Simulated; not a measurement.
# LaPd3 (Pm-3m): frozen displacement of one atom from a Python script

Aim: a frozen displacement of one atom, for LaPd3 (Pm-3m), run from a script.

Computed with the Python package of the program. Level of theory: DFT PBEsol, plane waves, PAW.

**1. The system**

The structure is cubic, space group Pm-3m (No. 221). Conventional cell: a = 4.228 Å, b = 4.228 Å, c = 4.228 Å, α = 90.00°, β = 90.00°, γ = 90.00°. La (site symmetry m-3m) is surrounded by 12 Pd at 2.99 Å. Around Pd (site symmetry 4/mmm) lie 4 La at 2.99 Å and 8 Pd at 2.99 Å.

Input file lapd3.extxyz:

```xyz
4
Lattice="4.228 0.0 0.0 0.0 4.228 0.0 0.0 0.0 4.228" Properties=species:S:1:pos:R:3 pbc="T T T"
La    0.00000000    0.00000000    0.00000000
Pd    0.00000000    2.11400000    2.11400000
Pd    2.11400000    0.00000000    2.11400000
Pd    2.11400000    2.11400000    0.00000000
```

**2. Script**

The input, push_lapd3.py:

```python
"""Energy and force of LaPd3 as one atom is pushed off its site."""

import warnings

import dft as az
import numpy as np

warnings.simplefilter("ignore", az.DeckWarning)

structure = az.Crystal.from_extxyz("lapd3.extxyz")

inverse = np.linalg.inv(np.array(structure.lattice.vectors))
home = np.array(structure.sites[0].position)
values = np.linspace(-0.1, 0.1, 5)
energies, pulls = [], []
for shift in values:
    moved = structure.move(0, to=home + shift * inverse[2])
    setup = (
        moved.calculation()
        .functional("PBEsol")
        .occupations("fermi_dirac", width=0.1)
        .kpoints(spacing=0.29)
        .forces()
    )
    r = setup.run().report
    energies.append(r["free_energy_ev"])
    pulls.append(r["forces_ev_ang"][0][2])

# the force is minus the slope of the free energy
print("shift (A)   dE (eV)   force along z (eV/A)")
for shift, e, f in zip(values, energies, pulls):
    print(f"{shift:8.3f} {e - energies[2]:10.5f} {f:12.4f}")
print(f"stiffness from energies {2 * np.polyfit(values, energies, 2)[0]:.3f}, from forces {-np.polyfit(values, pulls, 1)[0]:.3f} eV/A^2")
```

**3. What the engine is handed**

The engine receives this input (first run):

```yaml
crystal:
  lattice:
    - [4.228, 0.0, 0.0]
    - [0.0, 4.228, 0.0]
    - [0.0, 0.0, 4.228]
  atoms:
    - { symbol: La, position: [0.0, 0.0, -0.02365184484389783] }
    - { symbol: Pd, position: [0.0, 0.5, 0.5] }
    - { symbol: Pd, position: [0.5, 0.0, 0.5] }
    - { symbol: Pd, position: [0.5, 0.5, 0.0] }
kpoints:
  mp_grid:
    kspacing: 0.29
hamiltonian:
  xc: pbesol
scf:
  occupations:
    method: fermi_dirac
    width: 0.1
output:
  forces: true
```

**4. The run**

On the command line:

```sh
$ python push_lapd3.py
```

Log:

```text
shift (A)   dE (eV)   force along z (eV/A)
  -0.100    0.02448       0.4919
  -0.050    0.00610       0.2442
   0.000    0.00000      -0.0000
   0.050    0.00610      -0.2442
   0.100    0.02448      -0.4919
stiffness from energies 4.898, from forces 4.912 eV/A^2
```

Wall time 34 s (1 thread of Arm Neoverse V2, shared host); peak memory 0.45 GiB.

**5. What changed from run to run**

The engine's inputs for some of the other runs:

Run 2, against run 1:

```diff
@@ -7 +7 @@
-    - { symbol: La, position: [0.0, 0.0, -0.02365184484389783] }
+    - { symbol: La, position: [0.0, 0.0, -0.011825922421948914] }
```

Run 3, against run 1:

```diff
@@ -7 +7 @@
-    - { symbol: La, position: [0.0, 0.0, -0.02365184484389783] }
+    - { symbol: La, position: [0.0, 0.0, 0.0] }
```

Run 4, against run 1:

```diff
@@ -7 +7 @@
-    - { symbol: La, position: [0.0, 0.0, -0.02365184484389783] }
+    - { symbol: La, position: [0.0, 0.0, 0.011825922421948918] }
```

**6. The runs side by side**

One row for each of the 5 runs:

| run | shift of atom 1 from run 1 (Å) | energy from run 3 (meV/atom) | SCF cycles | CPU time (s) |
| --- | --- | --- | --- | --- |
| 1 | 0.000 | 6.12 | 8 | 8.2 |
| 2 | 0.050 | 1.52 | 7 | 7.2 |
| 3 | 0.100 | 0.00 | 7 | 2.1 |
| 4 | 0.150 | 1.52 | 7 | 7.1 |
| 5 | 0.200 | 6.12 | 8 | 7.9 |

Energies are free energies F = E - TS of the smeared occupations. 

**7. Outcome**

```
                                    quantity          value
                               runs compared              5
                             range of energy  6.12 meV/atom
lowest point, shift of atom 1 from run 1 (Å)          0.100
```

In words: The curvature of the energy gives 4.898 eV/Å² and the slope of the force 4.912 eV/Å², a positive curvature. The mesh is modest for a metal, so energies can be off by several to tens of meV an atom and pressures by half a GPa or more; differences at equal mesh fare better. In a metal a curvature from energy changes of a few meV or less hangs on mesh and smearing, in size and even in sign. All periodic images of the atom move with it, so the curvature is one diagonal element of the zone-centre force constants and no normal mode; a positive value doesn't exclude soft modes in which several atoms move.
